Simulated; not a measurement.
# C₂H₁₂BNSi₂: inputs that go wrong

Aim: try 3 inputs for C₂H₁₂BNSi₂ as typed, read how each ends, and find what has to change.

Method: the settings change from run to run; program: unnamed code, Gaussian basis.

1 further run of the same task is left out (it didn't finish). Runs told in other sessions of the task aren't counted.

**1. The relaxed structure**

The structure was relaxed beforehand with PBE0-D4 in a triple-zeta def2 set.

SMILES `BN([SiH2]C)[SiH2]C`, 18 atoms, charge 0, spin multiplicity 1.

Atoms are counted from 1 here; the program's logs count them from 0.

Bond lengths: B1–N2 1.405 Å, B1–H7 1.199 Å, B1–H8 1.203 Å, N2–Si3 1.760 Å, N2–Si5 1.756 Å, Si3–C4 1.861 Å, Si3–H9 1.485 Å, Si3–H10 1.490 Å, C4–H11 1.093 Å, C4–H12 1.093 Å, C4–H13 1.093 Å, Si5–C6 1.859 Å, Si5–H14 1.488 Å, Si5–H15 1.490 Å, C6–H16 1.094 Å, C6–H17 1.091 Å, C6–H18 1.092 Å. Angles: N2–B1–H7 121.3°, N2–B1–H8 119.2°, H7–B1–H8 119.6°, B1–N2–Si3 117.3°, B1–N2–Si5 124.0°, Si3–N2–Si5 118.6°, N2–Si3–C4 111.2°, N2–Si3–H9 109.2°, N2–Si3–H10 106.5°, C4–Si3–H9 110.8°, C4–Si3–H10 110.2°, H9–Si3–H10 108.8°, Si3–C4–H11 110.6°, Si3–C4–H12 110.7°, Si3–C4–H13 110.7°, H11–C4–H12 108.2°, H11–C4–H13 108.4°, H12–C4–H13 108.2° and more.

**2. Input 1**

Input file in.yaml:

```yaml
crystal:
  periodic: [false, false, false]
  atoms:
    - {symbol: B, position_ang: [-0.144137, -1.530210, -0.201708]}
    - {symbol: N, position_ang: [0.318519, -0.252327, 0.005463]}
    - {symbol: Si, position_ang: [1.876432, 0.253579, -0.309755]}
    - {symbol: C, position_ang: [1.601635, 0.605613, -2.451977]}
    - {symbol: Si, position_ang: [-0.712198, 0.825057, 0.959805]}
    - {symbol: C, position_ang: [-2.449938, 0.025699, 1.402038]}
    - {symbol: H, position_ang: [-1.109216, -2.098570, 0.337632]}
    - {symbol: H, position_ang: [0.142724, -2.561259, -0.762771]}
    - {symbol: H, position_ang: [3.153129, -0.868708, -0.140565]}
    - {symbol: H, position_ang: [2.139991, 1.258111, -0.208470]}
    - {symbol: H, position_ang: [1.165589, -0.231411, -2.898385]}
    - {symbol: H, position_ang: [2.394013, 0.632590, -2.786661]}
    - {symbol: H, position_ang: [0.640279, 1.412645, -2.185213]}
    - {symbol: H, position_ang: [0.274985, 1.088038, 2.710709]}
    - {symbol: H, position_ang: [-0.843721, 2.042331, 0.586250]}
    - {symbol: H, position_ang: [-2.886337, 0.649903, 2.313384]}
    - {symbol: H, position_ang: [-2.369710, -0.776455, 2.516060]}
    - {symbol: H, position_ang: [-2.938770, -0.094344, 0.834338]}
basis:
  gaussian: {orbitals: def2-TZVPD, fitting: {mean_field: def2-universal-jkfit}}
magnetization: {spin_polarized: true, initial_magnetization: 4}
hamiltonian: {xc: {name: wPBEh}}
scf: {lower_state_search: light}
output: {forces: true}
```

On the command line:

```console
> dft run in.yaml --threads 4 --pin off --events-out ev --progress --plain --max-ram 11315MiB
```

What it wrote:

```text
Functional definition: wPBEh
  name "wPBEh"
  cite "Heyd, Scuseria & Ernzerhof, J. Chem. Phys. 118, 8207 (2003) doi:10.1063/1.1564060"
  cite "Krukau, Vydrov, Izmaylov & Scuseria, J. Chem. Phys. 125, 224106 (2006) doi:10.1063/1.2404663"
  cite "Heyd & Scuseria, J. Chem. Phys. 120, 7274 (2004) doi:10.1063/1.1668634"
  cite "Ernzerhof & Perdew, J. Chem. Phys. 109, 3313 (1998) doi:10.1063/1.476928"
  cite "Perdew, Burke & Ernzerhof, Phys. Rev. Lett. 77, 3865 (1996) doi:10.1103/PhysRevLett.77.3865"
  parent pbe
  parameter a = 0.25
  parameter omega = 0.11/bohr
  exchange = wpbe_x - a*pbe_x_sr(omega) + a*exact_x_sr(omega)
  correlation = pbe_c
774 factors; integrals over basis functions are off by at most 8.2e-1 eV
774 factors; integrals over basis functions are off by at most 1.9e-7 eV
mean field evaluation 1: about -20131.7103 eV, gradient 7.4e1 eV
mean field evaluation 2: about -20005.6053 eV, gradient 1.5e2 eV
mean field evaluation 4: about -20135.9170 eV, gradient 5.0e1 eV
mean field evaluation 8: about -20160.3532 eV, gradient 5.3e0 eV
mean field evaluation 16: about -20160.6110 eV, gradient 4.2e-1 eV
mean field evaluation 32: about -20159.2150 eV, gradient 7.2e0 eV
Error: SIGTERM received: run cancelled behind 51 evaluations of the mean field
```

Run time: 91 s. Hardware: 4 threads of Arm Neoverse V1, shared host.

**Diagnosis.** The run hit its time limit. The spin is set far too high for this molecule. Its coordinates are also moved off the relaxed structure (shortest distance 0.76 Å, against 1.09 Å), and have to be restored too. It asks for 4 unpaired electrons; the ground state has 0. Fix: set initial_magnetization back to that of the ground state.

**3. Input 2**

Input file in.yaml:

```yaml
crystal:
  periodic: [false, false, false]
  atoms:
    - {symbol: B, position_ang: [-0.257181, -1.674680, -0.136826]}
    - {symbol: N, position_ang: [0.203704, -0.392022, 0.203491]}
    - {symbol: Si, position_ang: [1.724127, 0.135907, -0.509767]}
    - {symbol: C, position_ang: [1.522375, 0.520880, -2.319153]}
    - {symbol: Si, position_ang: [-0.655813, 0.712005, 1.265004]}
    - {symbol: C, position_ang: [-2.340077, 0.081464, 1.734378]}
    - {symbol: H, position_ang: [-1.295258, -2.095918, 0.289445]}
    - {symbol: H, position_ang: [0.404551, -2.359213, -0.872948]}
    - {symbol: H, position_ang: [2.750651, -0.917700, -0.306359]}
    - {symbol: H, position_ang: [2.137438, 1.358957, 0.234022]}
    - {symbol: H, position_ang: [1.200196, -0.367910, -2.866745]}
    - {symbol: H, position_ang: [2.467465, 0.862778, -2.748974]}
    - {symbol: H, position_ang: [0.776095, 1.305095, -2.466568]}
    - {symbol: H, position_ang: [0.169420, 0.941338, 2.482389]}
    - {symbol: H, position_ang: [-0.770308, 2.017677, 0.555866]}
    - {symbol: H, position_ang: [-2.834104, 0.825337, 2.365569]}
    - {symbol: H, position_ang: [-2.277157, -0.853273, 2.294427]}
    - {symbol: H, position_ang: [-2.963627, -0.089119, 0.854552]}
basis:
  gaussian: {orbitals: def2-mTZVP, fitting: {mean_field: def2-universal-jkfit}}
hamiltonian: {xc: {name: PBE0}, dispersion: d4}
scf: {lower_state_search: light}
output: {forces: true}
```

Launched as before.

What it wrote (excerpt; [...] marks lines left out):

```text
Functional definition: PBE0
  name "PBE0"
  cite "Adamo & Barone, J. Chem. Phys. 110, 6158 (1999) doi:10.1063/1.478522"
  cite "Perdew, Burke & Ernzerhof, Phys. Rev. Lett. 77, 3865 (1996) doi:10.1103/PhysRevLett.77.3865"
  parent pbe
[...]
774 factors; integrals over basis functions are off by at most 5.7e-1 eV
[...]
mean field -20182.69047816 eV, -741.7001947536 hartree, gradient 3.7e-5 eV, S^2 0.000000; 0 other end points of the search recorded, 0 dependent functions left out
[...]
reference -20182.69052185 eV, -741.7001963591 hartree; 32, 32 occupied and 124, 124 virtual orbitals, 774 factors
Total energy: -20183.07884694 eV, -741.7144670430 hartree
Atom 0 at    -0.257181    -1.674680    -0.136826 Å, force    -0.031984    -0.077350    -0.013248 eV/Å
Atom 1 at     0.203704    -0.392022     0.203491 Å, force    -0.035161    -0.120773    -0.034055 eV/Å
[...]
Atom 8 at     2.750651    -0.917700    -0.306359 Å, force     0.021830    -0.008071     0.004605 eV/Å
Atom 9 at     2.137438     1.358957     0.234022 Å, force     0.016088     0.013331     0.009054 eV/Å
Atom 10 at     1.200196    -0.367910    -2.866745 Å, force     0.002004     0.028871    -0.033269 eV/Å
Atom 11 at     2.467465     0.862778    -2.748974 Å, force    -0.023001     0.004364    -0.040564 eV/Å
Atom 12 at     0.776095     1.305095    -2.466568 Å, force     0.008231    -0.006217    -0.038515 eV/Å
Atom 13 at     0.169420     0.941338     2.482389 Å, force     0.008335     0.014690     0.017953 eV/Å
Atom 14 at    -0.770308     2.017677     0.555866 Å, force    -0.000327     0.024073     0.001487 eV/Å
Atom 15 at    -2.834104     0.825337     2.365569 Å, force    -0.039286    -0.033349     0.000440 eV/Å
Atom 16 at    -2.277157    -0.853273     2.294427 Å, force    -0.042607     0.008781     0.000184 eV/Å
Atom 17 at    -2.963627    -0.089119     0.854552 Å, force    -0.025947    -0.008810     0.030679 eV/Å
Dipole moment:    -0.089167     0.152514    -0.056961 e Å
```

Run time: 2.3 s. Hardware: 4 threads of Arm Neoverse V1, shared host.

The program accepted this input and the run converged.

**4. Input 3**

Input file in.yaml:

```yaml
crystal:
  periodic: [false, false, false]
  atoms:
    - {symbol: B, position_ang: [-0.257181, -1.674680, -0.136826]}
    - {symbol: N, position_ang: [0.203704, -0.392022, 0.203491]}
    - {symbol: Si, position_ang: [1.724127, 0.135907, -0.509767]}
    - {symbol: C, position_ang: [1.522375, 0.520880, -2.319153]}
    - {symbol: Si, position_ang: [-0.655813, 0.712005, 1.265004]}
    - {symbol: C, position_ang: [-2.340077, 0.081464, 1.734378]}
    - {symbol: H, position_ang: [-1.295258, -2.095918, 0.289445]}
    - {symbol: H, position_ang: [0.404551, -2.359213, -0.872948]}
    - {symbol: H, position_ang: [2.750651, -0.917700, -0.306359]}
    - {symbol: H, position_ang: [2.137438, 1.358957, 0.234022]}
    - {symbol: H, position_ang: [1.200196, -0.367910, -2.866745]}
    - {symbol: H, position_ang: [2.467465, 0.862778, -2.748974]}
    - {symbol: H, position_ang: [0.776095, 1.305095, -2.466568]}
    - {symbol: H, position_ang: [0.169420, 0.941338, 2.482389]}
    - {symbol: H, position_ang: [-0.770308, 2.017677, 0.555866]}
    - {symbol: H, position_ang: [-2.834104, 0.825337, 2.365569]}
    - {symbol: H, position_ang: [-2.277157, -0.853273, 2.294427]}
    - {symbol: H, position_ang: [-2.963627, -0.089119, 0.854552]}
basis:
  gaussian: {orbitals: def2-mTZVP, fitting: {mean_field: cc-pVTZ-jkfit}, point_charges: [{charge: -1.00, position_ang: [6.844, -0.197, 0.427]}]}
total_charge: -3
magnetization: {spin_polarized: true, initial_magnetization: 1}
hamiltonian: {xc: {name: PBE0}}
correlation: {method: rpa}
```

The command is unchanged.

What it wrote (excerpt; [...] marks lines left out):

```text
Functional definition: PBE0
  name "PBE0"
  cite "Adamo & Barone, J. Chem. Phys. 110, 6158 (1999) doi:10.1063/1.478522"
  cite "Perdew, Burke & Ernzerhof, Phys. Rev. Lett. 77, 3865 (1996) doi:10.1103/PhysRevLett.77.3865"
  parent pbe
[...]
918 factors; integrals over basis functions are off by at most 2.3e-1 eV
[...]
mean field -20161.10773750 eV, -740.9070436635 hartree, gradient 2.5e-6 eV, S^2 1.734842; 13 other end points of the search recorded, 0 dependent functions left out
14 core orbitals not correlated: weight in the atoms' cores, before any rotation towards them, 1.000 or more for the frozen orbitals, at most 0.000 for the correlated occupied ones
reference -20107.18915673 eV, -738.9255723675 hartree; 20, 19 occupied and 122, 123 virtual orbitals, 918 factors
Total energy: -20138.65847246 eV, -740.0820483898 hartree
```

Wall time 50 s (4 threads of Arm Neoverse V1, shared host); peak memory 0.97 GiB.

**Diagnosis.** The run converged, but a converged run isn't a right one. The charge is far from anything that the molecule holds. The typed spin has to follow the charge. It asks for charge -3; the species has 0. Its energy belongs to another ion. Cure: type the charge that the molecule really has, and remove the point charge.

**5. How the tries ended**

```csv
input,level,ended,cause,time
1,wPBEh/def2-TZVPD,timeout,the spin is set far too high for this molecule,91 s
2,PBE0/def2-mTZVP,converged,,2.3 s
3,RPA/def2-mTZVP,converged,the charge is far from anything that the molecule holds,50 s
```

In words: 1 timeout, 2 converged. The dangerous case is the input that converges on a wrong geometry, charge, spin, basis or grid: often only a look at the input shows it.
